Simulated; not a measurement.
# Al2Zn (P1): convergence with smearing width

Aim: find how far smearing width must go before the results for Al2Zn settle, at PBEsol. This setting moves, with any that are tied to it; all else stays.

Program: an electronic-structure code. These are calculated values, not measurements. Logs are shortened: lines on timing, memory, paths and dates and some standing lists are left out, and cuts for length are marked.

## (1) The cell of the first run

The typed cell holds 3 atoms: a = 2.801 Å, b = 2.801 Å, c = 6.822 Å, α = 90.00°, β = 90.00°, γ = 120.00°.

The cell comes from a database or a generator and needn't be the stable form of this composition.

The cell isn't the ideal one: atoms moved at random, drawn with an rms of 0.05 Å.

## (2) With smearing width 0.3 eV

input.yaml reads:

```yaml
crystal:
  lattice:
    - [2.8013130618, 0.0, 0.0]
    - [-1.4006565309, 2.4260082755, 0.0]
    - [0.0, 0.0, 6.82193631]
  atoms:
    - { symbol: Zn, position: [-0.004029, -0.002989, 0.004431] }
    - { symbol: Al, position: [0.675188, 0.336441, 0.670262] }
    - { symbol: Al, position: [0.334286, 0.682741, 0.334356] }
hamiltonian:
  xc: pbesol
  pseudopotentials: { kind: paw }
kpoints:
  mp_grid: { grid: [8, 8, 3] }
scf:
  occupations: { method: fermi_dirac, width: 0.3 }
output:
  forces: true
  stress: true
  eigenvalues: true
```

Potentials or basis: built-in PAW.

Launch:

```console
$ dft run input.yaml --threads 2 --pin off --max-ram 5632MiB --backend cpu --events-out ev --progress --plain --runs-dir out
```

Run time: 1.7 s. Hardware: 2 threads of Intel Xeon 6975P-C (Granite Rapids), shared host; peak memory 0.42 GiB.

Results:

```
Free energy            : -4330.0806 eV
Pressure               : 1.1 GPa
Largest force          : 0.130 eV/Å
Band gap on the k mesh : none (metal or under the smearing width)
```

## (3) With smearing width 0.2 eV

Changes to input.yaml since step 2:

```diff
@@ -15,3 +15,3 @@
 scf:
-  occupations: { method: fermi_dirac, width: 0.3 }
+  occupations: { method: fermi_dirac, width: 0.2 }
 output:
```

Potentials or basis: built-in PAW.

Launch:

```console
$ dft run input.yaml --threads 2 --pin off --max-ram 5632MiB --backend cpu --events-out ev --progress --plain --runs-dir out
```

It took 1.6 s on 2 threads of Intel Xeon 6975P-C (Granite Rapids), shared host; peak memory 0.42 GiB.

Results:

```yaml
Free_energy: -4329.9862 eV
Pressure: 0.8 GPa
Largest_force: 0.084 eV/Å
Band_gap_on_the_k_mesh: none (metal or under the smearing width)
```

## (4) With smearing width 0.15 eV

Changes to input.yaml since step 3:

```diff
@@ -15,3 +15,3 @@
 scf:
-  occupations: { method: fermi_dirac, width: 0.2 }
+  occupations: { method: fermi_dirac, width: 0.15 }
 output:
```

Launch:

```console
$ dft run input.yaml --threads 2 --pin off --max-ram 5632MiB --backend cpu --events-out ev --progress --plain --runs-dir out
```

Run time: 1.8 s. Hardware: 2 threads of Intel Xeon 6975P-C (Granite Rapids), shared host; peak memory 0.42 GiB.

What came out:

* Free energy: -4329.9524 eV
* Pressure: 0.7 GPa
* Largest force: 0.068 eV/Å
* Band gap on the k mesh: none (metal or under the smearing width)

## (5) With smearing width 0.1 eV

Changes to input.yaml since step 4:

```diff
@@ -15,3 +15,3 @@
 scf:
-  occupations: { method: fermi_dirac, width: 0.15 }
+  occupations: { method: fermi_dirac, width: 0.1 }
 output:
```

Launch:

```console
$ dft run input.yaml --threads 2 --pin off --max-ram 5632MiB --backend cpu --events-out ev --progress --plain --runs-dir out
```

It took 1.7 s on 2 threads of Intel Xeon 6975P-C (Granite Rapids), shared host; peak memory 0.41 GiB.

What came out:

* Free energy: -4329.9279 eV
* Pressure: 0.5 GPa
* Largest force: 0.076 eV/Å
* Band gap on the k mesh: none (metal or under the smearing width)

## (6) With smearing width 0.05 eV

Changes to input.yaml since step 5:

```diff
@@ -15,3 +15,3 @@
 scf:
-  occupations: { method: fermi_dirac, width: 0.1 }
+  occupations: { method: fermi_dirac, width: 0.05 }
 output:
```

Potentials or basis: built-in PAW.

Launch:

```console
$ dft run input.yaml --threads 2 --pin off --max-ram 5632MiB --backend cpu --events-out ev --progress --plain --runs-dir out
```

Run time: 1.9 s. Hardware: 2 threads of Intel Xeon 6975P-C (Granite Rapids), shared host; peak memory 0.41 GiB.

It converged, with:

```yaml
Free_energy: -4329.9127 eV
Pressure: 0.5 GPa
Largest_force: 0.093 eV/Å
Band_gap_on_the_k_mesh: none (metal or under the smearing width)
```

## (7) With smearing width 0.025 eV

Changes to input.yaml since step 6:

```diff
@@ -15,3 +15,3 @@
 scf:
-  occupations: { method: fermi_dirac, width: 0.05 }
+  occupations: { method: fermi_dirac, width: 0.025 }
 output:
```

Launch:

```console
$ dft run input.yaml --threads 2 --pin off --max-ram 5632MiB --backend cpu --events-out ev --progress --plain --runs-dir out
```

Run time: 1.8 s. Hardware: 2 threads of Intel Xeon 6975P-C (Granite Rapids), shared host; peak memory 0.41 GiB.

It converged, with:

- Free energy: -4329.9080 eV
- Pressure: 0.4 GPa
- Largest force: 0.090 eV/Å
- Band gap on the k mesh: none (metal or under the smearing width)

## (8) With smearing width 0.01 eV

Changes to input.yaml since step 7:

```diff
@@ -15,3 +15,3 @@
 scf:
-  occupations: { method: fermi_dirac, width: 0.025 }
+  occupations: { method: fermi_dirac, width: 0.01 }
 output:
```

Launch:

```console
$ dft run input.yaml --threads 2 --pin off --max-ram 5632MiB --backend cpu --events-out ev --progress --plain --runs-dir out
```

Run time: 1.8 s. Hardware: 2 threads of Intel Xeon 6975P-C (Granite Rapids), shared host; peak memory 0.42 GiB.

The run converged. Its results:

- Free energy: -4329.9061 eV
- Pressure: 0.4 GPa
- Largest force: 0.085 eV/Å
- Band gap on the k mesh: none (metal or under the smearing width)

## (9) With smearing width 0.005 eV

Changes to input.yaml since step 8:

```diff
@@ -15,3 +15,3 @@
 scf:
-  occupations: { method: fermi_dirac, width: 0.01 }
+  occupations: { method: fermi_dirac, width: 0.005 }
 output:
```

Potentials or basis: built-in PAW.

Launch:

```console
$ dft run input.yaml --threads 2 --pin off --max-ram 5632MiB --backend cpu --events-out ev --progress --plain --runs-dir out
```

The log of the run:

```text
Warning: RAYON_NUM_THREADS=2 ignored (pool sized by the plan → 2); use --threads N
Engine: dft, x86_64-unknown-linux-gnu
Pseudopotentials: kind: paw
Pseudopotential: Zn, paw, valence charge 12, recommended cutoff 420 eV (normal), Zn.paw
Pseudopotential: Al, paw, valence charge 3, recommended cutoff 420 eV (normal), Al.paw
Functional definition: PBEsol
  exchange = pbesol_x
  correlation = pbesol_c
Crystal: 3 atoms, lattice volume = 46.362 Å³
Basis set: ecut = 420 eV, 911 PW (Γ), exchange–correlation on 40×40×96 points (8 copies of the dense FFT grid, shifted against one another)
Bands: 13, of which v1, the nominal top of the filled ones, is band 9 counted from 1 (8 counted from 0)
Symmetry: 1 space group operations
Space group: P1 (ITA 1), of the structure as read, at distance tolerance 3.6e-5 Å
k-points: 98 of 192 (time reversal used)
Non-local potential: Zn, projectors of the file, l = 0: 2, l = 1: 2, l = 2: 3, l = 3: 1
Non-local potential: Al, projectors of the file, l = 0: 2, l = 1: 2, l = 2: 1
PAW form: soft (Blöchl's): semilocal exchange-correlation on the pseudo side does not see the compensation charge
PAW frozen core: Zn, regenerated for the run's functional, and the local potential with it (the file was generated under x = pbe(κ = 0.804, μ = 0.2195149727645171), c = pbe(β = 0.06672455060314922))
PAW frozen core: Al, regenerated for the run's functional, and the local potential with it (the file was generated under x = pbe(κ = 0.804, μ = 0.2195149727645171), c = pbe(β = 0.06672455060314922))
PAW one-centre angular grid: Zn, 590 points (default); XC on 64 Gauss nodes
PAW one-centre angular grid: Al, 110 points (default); XC on 64 Gauss nodes
Initial density: superposition of atomic densities (neutral atoms: chi_scale 0, normalization atom), corrected by the library's trained network
Initial wavefunctions: pseudopotential atomic-orbital guess
Functional: x = pbesol(κ = 0.804, μ = 0.12345679012345678), c = pbesol(β = 0.046)
SCF iter   1: F=—  HF=-4329.907641 eV  |F-HF|=—  |Δ(HF+E_count)|=         —  Δρ=2.46e-3  dr2=4.29e-3  ethr=1.77e-3  ⟨swp⟩=5.8  Hψ=7942  notcnv=0
preconditioner: auto → none  [metal: Δε(μ)=0.003 eV  Ē_g=10.051 eV  σ=0.005 eV  W_gap=0.16  n_scr=4 (ndim 8)  ℏωp=23.1 eV  f_vac=0.000  D(μ)=6.42/eV (n_scr^D=94)  sad-step TF]
SCF iter   2: F=—  HF=-4329.906244 eV  |F-HF|=—  |Δ(HF+E_count)|=   1.40e-3  Δρ=1.35e-3  dr2=1.96e-3  ethr=2.38e-5  ⟨swp⟩=2.8  Hψ=3081  notcnv=0  defer=22
SCF iter   3: F=—  HF=-4329.906819 eV  |F-HF|=—  |Δ(HF+E_count)|=   5.75e-4  Δρ=2.16e-3  dr2=5.56e-3  ethr=1.09e-5  ⟨swp⟩=2.8  Hψ=2613  notcnv=0  defer=22  recentre
SCF iter   4: F=—  HF=-4329.905733 eV  |F-HF|=—  |Δ(HF+E_count)|=   1.09e-3  Δρ=3.19e-4  dr2=3.99e-4  ethr=1.09e-5  ⟨swp⟩=2.5  Hψ=2513  notcnv=0  defer=22
SCF iter   5: F=—  HF=-4329.905668 eV  |F-HF|=—  |Δ(HF+E_count)|=   6.47e-5  Δρ=1.16e-4  dr2=1.16e-5  ethr=2.22e-6  ⟨swp⟩=1.7  Hψ=2183  notcnv=0  defer=22
SCF iter   6: F=—  HF=-4329.905671 eV  |F-HF|=—  |Δ(HF+E_count)|=   3.10e-6  Δρ=8.09e-5  dr2=1.71e-5  ethr=6.44e-8  ⟨swp⟩=2.0  Hψ=2032  notcnv=0  defer=22
SCF iter   7: F=—  HF=-4329.905669 eV  |F-HF|=—  |Δ(HF+E_count)|=   2.34e-6  Δρ=3.72e-5  dr2=1.09e-6  ethr=6.44e-8  ⟨swp⟩=1.8  Hψ=1402  notcnv=0  defer=22
SCF iter   8: F=-4329.905669 eV  HF=-4329.905669 eV  |F-HF|=4.26e-8  |Δ(HF+E_count)|=   2.89e-7  Δρ=1.27e-5  dr2=6.04e-8  ethr=5.56e-10  ⟨swp⟩=3.7  Hψ=5609  notcnv=0
SCF 1 converged in 8 iterations: F = -4329.905669 eV  dr2 = 6.04e-8
SCF converged after 8 iterations
Free energy (F): -4329.905669 eV
Harris-Foulkes:  -4329.905669 eV  (|F-HF|=4.26e-8)
Internal energy: -4329.905268 eV  (E = F + TS)
E sigma→0 (E₀):  -4329.905468 eV
Entropy (-TS):   -0.000400 eV (-0.133 meV/atom)
Fermi energy:    9.336299 eV
--- Per-component energies (eV) ---
  E_band       = 55.853815
  E_kinetic    = 178.436662
  E_local      = -2335.657527  (includes V_loc(G=0)·N_el)
  E_nonlocal   = 631.763382
  E_hartree    = 1045.405725
  E_xc         = -215.955112
  E_vxc        = -112.689881  (∫ρ·V_xc dr)
  E_paw        = -2696.480272  (= ΣΔE_a)
  E_vpaw       = -396.795762  (= ΣTr[D̂ρ^β])
  E_aug_tail   = -0.000367  (compensation charges beyond the density's cutoff)
  E_ewald      = -938.253392
  E_core_change = 0.835633  (= ΣΔE_core)
  E_smearing   = -0.000400  (= −TS)
  E_closure    = -0.000000  (closes the sum)
  Σ components = -4329.905669   (vs F -4329.905669, Δ=0.00e0)
--- Forces (eV/Å), atoms counted from 1 ---
  atom   1  Zn     0.00525168     0.03148060    -0.06236989
  atom   2  Al    -0.02983441     0.00959330    -0.00719881
  atom   3  Al     0.02458319    -0.04107120     0.06962194
  max |Σ_I F_I| component: 5.32e-5 eV/Å
--- Stress (GPa, compression-positive) ---
        0.164928       0.178611      -0.477834
        0.178611       0.340348       0.325100
       -0.477834       0.325100       0.611561
  P = ⅓ Tr σ = 0.3723 GPa (3.723 kbar)
--- Band table (eV; the first three rows and the last of 98) ---
  k-point 0: bands = ["-1.9202", "0.8428", "1.2129", "1.6753", "1.6757", "1.9883", "1.9895", "2.0257", "10.5551", "11.2264", "20.9431", "20.9501", "21.1700"]
  k-point 1: bands = ["-1.5818", "-0.4317", "1.2227", "1.6753", "1.6757", "1.9885", "1.9895", "3.9672", "7.1766", "15.1464", "19.9258", "21.1689", "21.1752"]
  k-point 2: bands = ["-1.5268", "1.0861", "1.3344", "1.6398", "1.7559", "1.9728", "2.1907", "2.2344", "10.9572", "11.5378", "16.7219", "18.7494", "19.2306"]
  k-point 97: bands = ["1.1157", "1.2786", "1.7345", "1.8796", "2.2625", "4.6868", "4.7817", "5.9908", "6.2889", "10.0505", "10.4273", "13.0735", "13.3728"]
```

Wall time 1.7 s (2 threads of Intel Xeon 6975P-C (Granite Rapids), shared host); peak memory 0.41 GiB.

What came out:

```
Free energy            : -4329.9057 eV
Pressure               : 0.4 GPa
Largest force          : 0.084 eV/Å
Band gap on the k mesh : none (metal or under the smearing width)
```

## (10) Result

| smearing width | energy less the tightest run, at zero smearing (meV/atom) | pressure (GPa) | largest force (eV/Å) | SCF cycles | CPU time (s) | peak memory (GiB) |
| --- | --- | --- | --- | --- | --- | --- |
| 0.3 eV | -2.60 | 1.07 | 0.130 | 7 | 3.2 | 0.42 |
| 0.2 eV | -1.30 | 0.78 | 0.084 | 8 | 3.1 | 0.42 |
| 0.15 eV | -1.02 | 0.65 | 0.068 | 8 | 3.3 | 0.42 |
| 0.1 eV | -0.95 | 0.54 | 0.076 | 8 | 3.2 | 0.41 |
| 0.05 eV | -0.54 | 0.45 | 0.093 | 9 | 3.7 | 0.41 |
| 0.025 eV | -0.19 | 0.41 | 0.090 | 8 | 3.3 | 0.41 |
| 0.01 eV | -0.05 | 0.38 | 0.085 | 8 | 3.3 | 0.42 |
| 0.005 eV | 0.00 | 0.37 | 0.084 | 8 | 3.3 | 0.41 |

Against the tightest run, the energy stays within 1 meV/atom from 0.1 eV on; the pressure stays within 0.1 GPa from 0.05 eV on; the largest force stays within 0.005 eV/Å from 0.01 eV on. Narrower smearing needs a denser k mesh, so at a fixed mesh the narrowest width isn't the most accurate. The tightest run that finished is the yardstick and may itself not be fully converged.

Caveats: the PAW data sets come from PBE, with cores solved anew for the run's functional, which leaves a small shift of forces and pressure.
